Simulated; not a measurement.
# Tl2SnCl6 (Fm-3m): an atom of Cl hops into a vacancy, part 3 of 4

Aim: the barrier for Cl6 to jump 3.45 Å into the empty Cl site beside it, in a 1×1×1 supercell of Tl2SnCl6 (Fm-3m) with one Cl atom removed. Both ends are relaxed, then joined by a climbing-image band.

DFT PBEsol, scalar-relativistic, plane waves, PAW.

## (4) Relaxing the second end

Cl6 now sits on the site that was empty.

The input, input.yaml:

```yaml
crystal:
  lattice:
    - [0.0, 4.9393384337, 4.9393384337]
    - [4.9393384337, 0.0, 4.9393384337]
    - [4.9393384337, 4.9393384337, 0.0]
  atoms:
    - { symbol: Tl, position: [0.25, 0.25, 0.25] }
    - { symbol: Tl, position: [0.75, 0.75, 0.75] }
    - { symbol: Sn, position: [0.0, 0.0, 0.0] }
    - { symbol: Cl, position: [0.7530153143, 0.2469846857, 0.2469846857] }
    - { symbol: Cl, position: [0.2469846857, 0.7530153143, 0.2469846857] }
    - { symbol: Cl, position: [0.2469846857, 1.2469846857, 0.7530153143] }
    - { symbol: Cl, position: [0.7530153143, 0.2469846857, 0.7530153143] }
    - { symbol: Cl, position: [0.7530153143, 0.7530153143, 0.2469846857] }
basis:
  ecutwfc: 420
  ecutrho_ratio: 4
kpoints:
  mp_grid: { grid: [3, 3, 3] }
hamiltonian:
  xc: pbesol
scf:
  occupations: { method: gaussian, width: 0.05 }
output:
  forces: true
  stress: true
  eigenvalues: true
relax:
  f_tol: 0.03
  max_steps: 30
```

Run with:

```
$ dft run input.yaml --threads 8 --pin off --max-ram 12288MiB --backend cpu --events-out ev --progress --plain --runs-dir out
```

What it wrote:

```text
Warning: output.stress: scf.convergence.dr2_threshold = 1e-7 eV (the SCF's general default) is looser than the 8e-10 eV advised for a printed stress (1e-10 eV for each atom of the cell: 8). What an SCF threshold leaves in a stress goes as its square root, and in the free energy as the threshold itself, and one threshold admits the most on a small cell: of the crystals measured, under no hybrid functional and no lock of the moments, on runs that ended without the residual-converged pass, on stresses that held no estimate of that error, the worst erred by over 100 MPa in a component at 1e-7 eV an atom and by under 5 at 1e-10. Every solve of this run answers to scf.convergence.dr2_threshold, and the tensor of one is reported: a single SCF on the reported geometry and on this run's grids (its basis.xc_grid and basis.ecutrho_ratio typed), with scf.convergence.dr2_threshold at 8e-10 eV or tighter, prints it and tightens no other solve. Else set scf.convergence.dr2_threshold to 8e-10 eV or tighter. The threshold is an SCF's pass mark: one that does not reach it within its budget of iterations ends unconverged, or closes short of it on a stop that the run arms, and scf.convergence.dr2_threshold's page says what that costs each kind of run
Warning: RAYON_NUM_THREADS=8 ignored (pool sized by the plan → 8); use --threads N
Engine: dft, x86_64-unknown-linux-gnu
Pseudopotentials: kind: paw
Pseudopotential: Tl, paw, valence charge 13, recommended cutoff 420 eV (normal), Tl.paw
Pseudopotential: Sn, paw, valence charge 14, recommended cutoff 420 eV (normal), Sn.paw
Pseudopotential: Cl, paw, valence charge 7, recommended cutoff 420 eV (normal), Cl.paw
Functional definition: PBEsol
  exchange = pbesol_x
  correlation = pbesol_c
Crystal: 8 atoms, lattice volume = 241.011 Å³
Basis set: ecut = 420 eV, 4693 PW (Γ), exchange–correlation on 96×96×96 points (8 copies of the dense FFT grid, shifted against one another)
Bands: 46, of which v1, the nominal top of the filled ones, is band 38 counted from 1 (37 counted from 0)
Symmetry: 8 space group operations
Space group: I4mm (ITA 107), of the structure as read, at distance tolerance 6.2e-5 Å
k-points: 6 of 27 (time reversal used)
Non-local potential: Tl, projectors of the file, l = 0: 2, l = 1: 2, l = 2: 2, l = 3: 1
Non-local potential: Sn, projectors of the file, l = 0: 2, l = 1: 2, l = 2: 2, l = 3: 2
Non-local potential: Cl, projectors of the file, l = 0: 2, l = 1: 2, l = 2: 2
PAW form: soft (Blöchl's): semilocal exchange-correlation on the pseudo side does not see the compensation charge
PAW frozen core: Tl, regenerated for the run's functional, and the local potential with it (the file was generated under x = pbe(κ = 0.804, μ = 0.2195149727645171), c = pbe(β = 0.06672455060314922))
PAW frozen core: Sn, regenerated for the run's functional, and the local potential with it (the file was generated under x = pbe(κ = 0.804, μ = 0.2195149727645171), c = pbe(β = 0.06672455060314922))
PAW frozen core: Cl, regenerated for the run's functional, and the local potential with it (the file was generated under x = pbe(κ = 0.804, μ = 0.2195149727645171), c = pbe(β = 0.06672455060314922))
PAW one-centre angular grid: Tl, 590 points (default); XC on 64 Gauss nodes
PAW one-centre angular grid: Sn, 590 points (default); XC on 64 Gauss nodes
PAW one-centre angular grid: Cl, 110 points (default); XC on 64 Gauss nodes
Initial density: superposition of atomic densities (neutral atoms: chi_scale 0, normalization atom), corrected by the library's trained network
Initial wavefunctions: pseudopotential atomic-orbital guess
Functional: x = pbesol(κ = 0.804, μ = 0.12345679012345678), c = pbesol(β = 0.046)
SCF iter   1: F=—  HF=-33851.789797 eV  |F-HF|=—  |Δ(HF+E_count)|=         —  Δρ=5.04e-3  dr2=9.50e-2  ethr=1.77e-3  ⟨swp⟩=10.2  Hψ=1278  notcnv=0
preconditioner: auto → LDOS  [insulator: Δε(μ)=0.080 eV  Ē_g=11.086 eV  σ=0.050 eV  W_gap=0.58  n_scr=58 (ndim 8)  ℏωp=19.3 eV  f_vac=0.081  D(μ)=3.67/eV (n_scr^D=14)  ε∞_Penn≈4.0  β→1.0]
SCF iter   2: F=—  HF=-33851.776131 eV  |F-HF|=—  |Δ(HF+E_count)|=   1.37e-2  Δρ=3.15e-3  dr2=3.53e-2  ethr=1.27e-4  ⟨swp⟩=2.0  Hψ=548  notcnv=0  defer=7
SCF iter   3: F=—  HF=-33851.770147 eV  |F-HF|=—  |Δ(HF+E_count)|=   5.98e-3  Δρ=2.00e-3  dr2=2.08e-2  ethr=4.70e-5  ⟨swp⟩=2.8  Hψ=531  notcnv=0  defer=7
SCF iter   4: F=—  HF=-33851.768442 eV  |F-HF|=—  |Δ(HF+E_count)|=   1.71e-3  Δρ=1.73e-3  dr2=1.37e-2  ethr=2.78e-5  ⟨swp⟩=2.0  Hψ=528  notcnv=0  defer=6
SCF iter   5: F=—  HF=-33851.765072 eV  |F-HF|=—  |Δ(HF+E_count)|=   3.37e-3  Δρ=7.00e-4  dr2=3.49e-3  ethr=1.82e-5  ⟨swp⟩=2.0  Hψ=524  notcnv=0  defer=7
SCF iter   6: F=—  HF=-33851.764005 eV  |F-HF|=—  |Δ(HF+E_count)|=   1.07e-3  Δρ=2.00e-4  dr2=2.93e-4  ethr=4.65e-6  ⟨swp⟩=2.0  Hψ=364  notcnv=0  defer=7
SCF iter   7: F=—  HF=-33851.763995 eV  |F-HF|=—  |Δ(HF+E_count)|=   1.01e-5  Δρ=9.72e-5  dr2=4.26e-5  ethr=3.91e-7  ⟨swp⟩=2.0  Hψ=484  notcnv=0  defer=7
SCF iter   8: F=-33851.764024 eV  HF=-33851.764020 eV  |F-HF|=3.50e-6  |Δ(HF+E_count)|=   2.52e-5  Δρ=3.17e-5  dr2=3.95e-6  ethr=3.00e-8  ⟨swp⟩=12.0  Hψ=1369  notcnv=0
SCF 1 converged in 8 iterations: F = -33851.764024 eV  dr2 = 3.95e-6
relax step   1: F+E_penalty+E_count = -33851.76402373 eV  Δ(F+E_penalty+E_count) = +0.000e0 eV  max|allowed force component| = 1.042e0 eV/Å  Δτ_max = 0.0000 Å  (8 SCF iters, dr2 threshold 2.25e-5 eV, accepted)
Initial density: handed on by an earlier stage of this run
Initial wavefunctions: those handed on with the density
iter 1 solved again at ethr=7.33e-5 eV; its pass at ethr=3.10e-3 eV (dr2=5.50e-2 eV) is discarded
SCF iter   1: F=—  HF=-33851.979370 eV  |F-HF|=—  |Δ(HF+E_count)|=         —  Δρ=4.86e-3  dr2=5.58e-2  ethr=7.33e-5  ⟨swp⟩=1.5  Hψ=1063  notcnv=0  defer=11
preconditioner: auto → LDOS  [insulator: Δε(μ)=0.163 eV  Ē_g=10.950 eV  σ=0.050 eV  W_gap=0.62  n_scr=58 (ndim 8)  ℏωp=19.3 eV  f_vac=0.076  D(μ)=3.18/eV (n_scr^D=14)  ε∞_Penn≈4.1  β→1.0]
SCF iter   2: F=—  HF=-33851.986933 eV  |F-HF|=—  |Δ(HF+E_count)|=   7.56e-3  Δρ=3.62e-3  dr2=7.71e-2  ethr=7.33e-5  ⟨swp⟩=3.0  Hψ=632  notcnv=0  defer=11
SCF iter   3: F=—  HF=-33851.967430 eV  |F-HF|=—  |Δ(HF+E_count)|=   1.95e-2  Δρ=1.17e-3  dr2=7.76e-3  ethr=7.33e-5  ⟨swp⟩=3.0  Hψ=546  notcnv=0  defer=11
SCF iter   4: F=—  HF=-33851.965261 eV  |F-HF|=—  |Δ(HF+E_count)|=   2.17e-3  Δρ=2.61e-4  dr2=2.95e-4  ethr=1.03e-5  ⟨swp⟩=2.0  Hψ=500  notcnv=0  defer=11
SCF iter   5: F=—  HF=-33851.965211 eV  |F-HF|=—  |Δ(HF+E_count)|=   5.03e-5  Δρ=1.39e-4  dr2=1.09e-4  ethr=3.93e-7  ⟨swp⟩=2.0  Hψ=493  notcnv=0  defer=11
SCF iter   6: F=-33851.965172 eV  HF=-33851.965201 eV  |F-HF|=2.89e-5  |Δ(HF+E_count)|=   9.78e-6  Δρ=9.24e-5  dr2=4.03e-5  ethr=9.05e-8  ⟨swp⟩=10.0  Hψ=1369  notcnv=0
SCF 2 converged in 6 iterations: F = -33851.965172 eV  dr2 = 4.03e-5
relax step   2: F+E_penalty+E_count = -33851.96517244 eV  Δ(F+E_penalty+E_count) = -2.011e-1 eV  max|allowed force component| = 4.071e-1 eV/Å  Δτ_max = 0.1300 Å  (6 SCF iters, dr2 threshold 6.79e-5 eV, accepted)
SCF iter   1: F=—  HF=-33851.982310 eV  |F-HF|=—  |Δ(HF+E_count)|=         —  Δρ=9.66e-4  dr2=1.81e-3  ethr=2.22e-5  ⟨swp⟩=3.0  Hψ=718  notcnv=0  defer=11
preconditioner: auto → LDOS  [insulator: Δε(μ)=0.155 eV  Ē_g=11.001 eV  σ=0.050 eV  W_gap=0.62  n_scr=58 (ndim 8)  ℏωp=19.3 eV  f_vac=0.079  D(μ)=3.18/eV (n_scr^D=14)  ε∞_Penn≈4.1  β→1.0]
SCF iter   2: F=—  HF=-33851.981760 eV  |F-HF|=—  |Δ(HF+E_count)|=   5.49e-4  Δρ=3.98e-4  dr2=4.89e-4  ethr=2.41e-6  ⟨swp⟩=2.0  Hψ=550  notcnv=0  defer=11
SCF iter   3: F=—  HF=-33851.981603 eV  |F-HF|=—  |Δ(HF+E_count)|=   1.58e-4  Δρ=1.51e-4  dr2=8.30e-5  ethr=6.51e-7  ⟨swp⟩=2.0  Hψ=491  notcnv=0  defer=11
SCF iter   4: F=-33851.981572 eV  HF=-33851.981578 eV  |F-HF|=6.08e-6  |Δ(HF+E_count)|=   2.52e-5  Δρ=4.32e-5  dr2=8.12e-6  ethr=1.38e-8  ⟨swp⟩=9.8  Hψ=1379  notcnv=0
SCF 3 converged in 4 iterations: F = -33851.981572 eV  dr2 = 8.12e-6
relax step   3: F+E_penalty+E_count = -33851.98157161 eV  Δ(F+E_penalty+E_count) = -1.640e-2 eV  max|allowed force component| = 9.420e-2 eV/Å  Δτ_max = 0.0197 Å  (4 SCF iters, dr2 threshold 1.04e-5 eV, accepted)
SCF iter   1: F=—  HF=-33851.983012 eV  |F-HF|=—  |Δ(HF+E_count)|=         —  Δρ=6.72e-4  dr2=9.64e-4  ethr=6.12e-6  ⟨swp⟩=3.0  Hψ=736  notcnv=0  defer=11
preconditioner: auto → LDOS  [insulator: Δε(μ)=0.150 eV  Ē_g=11.010 eV  σ=0.050 eV  W_gap=0.62  n_scr=58 (ndim 8)  ℏωp=19.3 eV  f_vac=0.080  D(μ)=3.18/eV (n_scr^D=14)  ε∞_Penn≈4.1  β→1.0]
SCF iter   2: F=—  HF=-33851.983165 eV  |F-HF|=—  |Δ(HF+E_count)|=   1.54e-4  Δρ=5.28e-4  dr2=1.44e-3  ethr=1.29e-6  ⟨swp⟩=2.0  Hψ=550  notcnv=0  defer=11
SCF iter   3: F=—  HF=-33851.982692 eV  |F-HF|=—  |Δ(HF+E_count)|=   4.74e-4  Δρ=8.49e-5  dr2=2.21e-5  ethr=1.29e-6  ⟨swp⟩=2.0  Hψ=491  notcnv=0  defer=11
SCF iter   4: F=—  HF=-33851.982560 eV  |F-HF|=—  |Δ(HF+E_count)|=   1.32e-4  Δρ=4.59e-5  dr2=1.08e-5  ethr=2.95e-8  ⟨swp⟩=2.0  Hψ=429  notcnv=0  defer=11
SCF iter   5: F=—  HF=-33851.982559 eV  |F-HF|=—  |Δ(HF+E_count)|=   1.33e-6  Δρ=2.83e-5  dr2=4.50e-6  ethr=1.44e-8  ⟨swp⟩=2.8  Hψ=492  notcnv=0  defer=11
SCF iter   6: F=—  HF=-33851.982558 eV  |F-HF|=—  |Δ(HF+E_count)|=   7.35e-7  Δρ=1.89e-5  dr2=1.62e-6  ethr=5.99e-9  ⟨swp⟩=2.3  Hψ=385  notcnv=0  defer=11
SCF iter   7: F=—  HF=-33851.982558 eV  |F-HF|=—  |Δ(HF+E_count)|=   4.76e-7  Δρ=8.67e-6  dr2=3.42e-7  ethr=2.16e-9  ⟨swp⟩=2.0  Hψ=482  notcnv=0  defer=11
SCF iter   8: F=-33851.982557 eV  HF=-33851.982557 eV  |F-HF|=7.93e-10  |Δ(HF+E_count)|=   7.48e-8  Δρ=1.97e-6  dr2=1.13e-8  ethr=1.33e-10  ⟨swp⟩=11.0  Hψ=1230  notcnv=0
SCF 4 converged in 8 iterations: F = -33851.982557 eV  dr2 = 1.13e-8
relax step   4: F+E_penalty+E_count = -33851.98255748 eV  Δ(F+E_penalty+E_count) = -9.859e-4 eV  max|allowed force component| = 2.719e-2 eV/Å  Δτ_max = 0.0147 Å  (8 SCF iters, accepted)
SCF converged after 8 iterations
Free energy (F): -33851.982557 eV
Harris-Foulkes:  -33851.982557 eV  (|F-HF|=7.93e-10)
Internal energy: -33851.978583 eV  (E = F + TS)
E sigma→0 (E₀):  -33851.980570 eV
Entropy (-TS):   -0.003974 eV (-0.497 meV/atom)
Fermi energy:    4.661175 eV
--- Per-component energies (eV) ---
  E_band       = -365.698558
  E_kinetic    = 1649.506016
  E_local      = -4936.277558  (includes V_loc(G=0)·N_el)
  E_nonlocal   = 755.298408
  E_hartree    = 2015.712215
  E_xc         = -1363.942260
  E_vxc        = -983.664818  (∫ρ·V_xc dr)
  E_paw        = -27304.996698  (= ΣΔE_a)
  E_vpaw       = -881.984051  (= ΣTr[D̂ρ^β])
  E_aug_tail   = 0.000538  (compensation charges beyond the density's cutoff)
  E_ewald      = -4668.032775
  E_core_change = 0.753530  (= ΣΔE_core)
  E_smearing   = -0.003974  (= −TS)
  E_closure    = 0.000000  (closes the sum)
  Σ components = -33851.982557   (vs F -33851.982557, Δ=0.00e0)
--- Forces (eV/Å), atoms counted from 1 ---
  atom   1  Tl     0.02720710    -0.00000000     0.00000000
  atom   2  Tl     0.02720710     0.00000000    -0.00000000
  atom   3  Sn    -0.00685847     0.00000000     0.00000000
  atom   4  Cl    -0.01156863    -0.00000000     0.00000000
  atom   5  Cl    -0.00896681     0.00505035     0.00000000
  atom   6  Cl    -0.00896681     0.00000000     0.00505035
  atom   7  Cl    -0.00896681    -0.00505035     0.00000000
  atom   8  Cl    -0.00896681     0.00000000    -0.00505035
  max |Σ_I F_I| component: 1.20e-4 eV/Å
--- Stress (GPa, compression-positive) ---
       -1.394248      -0.000000       0.000000
       -0.000000       0.312521       0.000000
        0.000000       0.000000       0.312521
  P = ⅓ Tr σ = -0.2564 GPa (-2.564 kbar)
--- Band table (eV; the first three rows and the last of 6) ---
  k-point 0: bands = ["-17.0357", "-17.0054", "-16.9182", "-16.9182", "-16.8989", "-11.1094", "-10.3045", "-10.3045", "-10.1938", "-9.8640", "-6.4124", "-6.4029", "-6.3910", "-6.3790", "-6.3727", "-6.3727", "-6.3388", "-6.3325", "-6.3292", "-6.3292", "-3.2870", "-0.4445", "-0.4067", "-0.4067", "-0.2659", "0.1539", "0.2237", "0.6354", "0.6354", "1.9832", "2.0395", "2.1474", "2.1474", "2.3229", "2.4160", "2.4160", "2.8392", "3.8759", "7.3489", "8.2368", "8.2368", "8.9937", "8.9937", "9.2191", "9.3745", "9.3745"]
  k-point 1: bands = ["-17.0358", "-17.0055", "-16.9182", "-16.9182", "-16.8989", "-10.9930", "-10.4292", "-10.2180", "-10.2123", "-9.9589", "-6.4122", "-6.4062", "-6.3961", "-6.3892", "-6.3811", "-6.3761", "-6.3484", "-6.3414", "-6.3393", "-6.3369", "-3.0478", "-1.0973", "-0.8037", "-0.2127", "0.0179", "0.3321", "0.6714", "0.9060", "1.5223", "1.6815", "1.7085", "1.8170", "2.1170", "2.2875", "2.3218", "2.3735", "2.6223", "4.4758", "7.0509", "7.6130", "7.7012", "8.1988", "8.7860", "8.8290", "8.8839", "9.0561"]
  k-point 2: bands = ["-17.0360", "-17.0053", "-16.9182", "-16.9182", "-16.8989", "-10.9531", "-10.3790", "-10.3081", "-10.3081", "-9.8508", "-6.4102", "-6.4097", "-6.4056", "-6.3892", "-6.3892", "-6.3805", "-6.3515", "-6.3515", "-6.3482", "-6.3320", "-3.0245", "-1.1859", "-1.1674", "-0.1430", "-0.1430", "0.4071", "0.9781", "0.9781", "1.7428", "1.8643", "1.9304", "1.9304", "2.2435", "2.2435", "2.2739", "2.3134", "2.8466", "4.2751", "7.1051", "7.1051", "7.2583", "8.0681", "8.1546", "8.5418", "8.5418", "9.4654"]
  k-point 5: bands = ["-17.0358", "-17.0057", "-16.9182", "-16.9182", "-16.8989", "-10.8933", "-10.4192", "-10.3265", "-10.1629", "-10.0394", "-6.4113", "-6.4109", "-6.4008", "-6.3919", "-6.3866", "-6.3804", "-6.3524", "-6.3473", "-6.3431", "-6.3406", "-2.8538", "-1.1527", "-1.0739", "-0.0837", "0.1385", "0.4359", "1.0340", "1.1349", "1.3736", "1.5484", "1.8073", "1.9041", "1.9065", "2.0256", "2.2499", "2.3479", "2.4037", "4.8846", "6.6324", "7.5059", "7.7867", "8.0152", "8.1509", "8.6436", "8.6601", "9.5788"]
--- Relaxed structure (4 steps of the walk, 4 accepted, 0 SCFs on fresh bases) ---
  F+E_penalty+E_count = -33851.98255748 eV   max|allowed force component| = 2.719e-2 eV/Å
  atoms:
    - { symbol: Tl, position: [0.24989674283187863, 0.2501032571681214, 0.25010325716812143] }
    - { symbol: Tl, position: [0.7498967428318786, 0.7501032571681214, 0.7501032571681214] }
    - { symbol: Sn, position: [-0.005733311817443895, 0.005733311817443895, 0.005733311817443895] }
    - { symbol: Cl, position: [0.7495494230492723, 0.25045057695072764, 0.2504505769507277] }
    - { symbol: Cl, position: [0.2600739210788206, 0.7399260789211795, 0.2553710623766132] }
    - { symbol: Cl, position: [0.26007392107882044, 1.2553710623766134, 0.7399260789211796] }
    - { symbol: Cl, position: [0.7446289376233867, 0.25537106237661333, 0.7399260789211795] }
    - { symbol: Cl, position: [0.7446289376233867, 0.7399260789211793, 0.25537106237661333] }
```

Wall time 9.5 s (8 threads of an x86-64 CPU, shared host); peak memory 0.71 GiB.

Step by step:

```
step  energy from step 1 (eV/cell)  largest force component (eV/Å)
   1                        0.0000                          1.0422
   2                       -0.2011                          0.4071
   3                       -0.2175                          0.0942
   4                       -0.2185                          0.0272
```

Step 1 is the start.

The largest move, 0.11 Å, is shared by several atoms, Cl7 among them.

(Continued in part 4 of 4.)
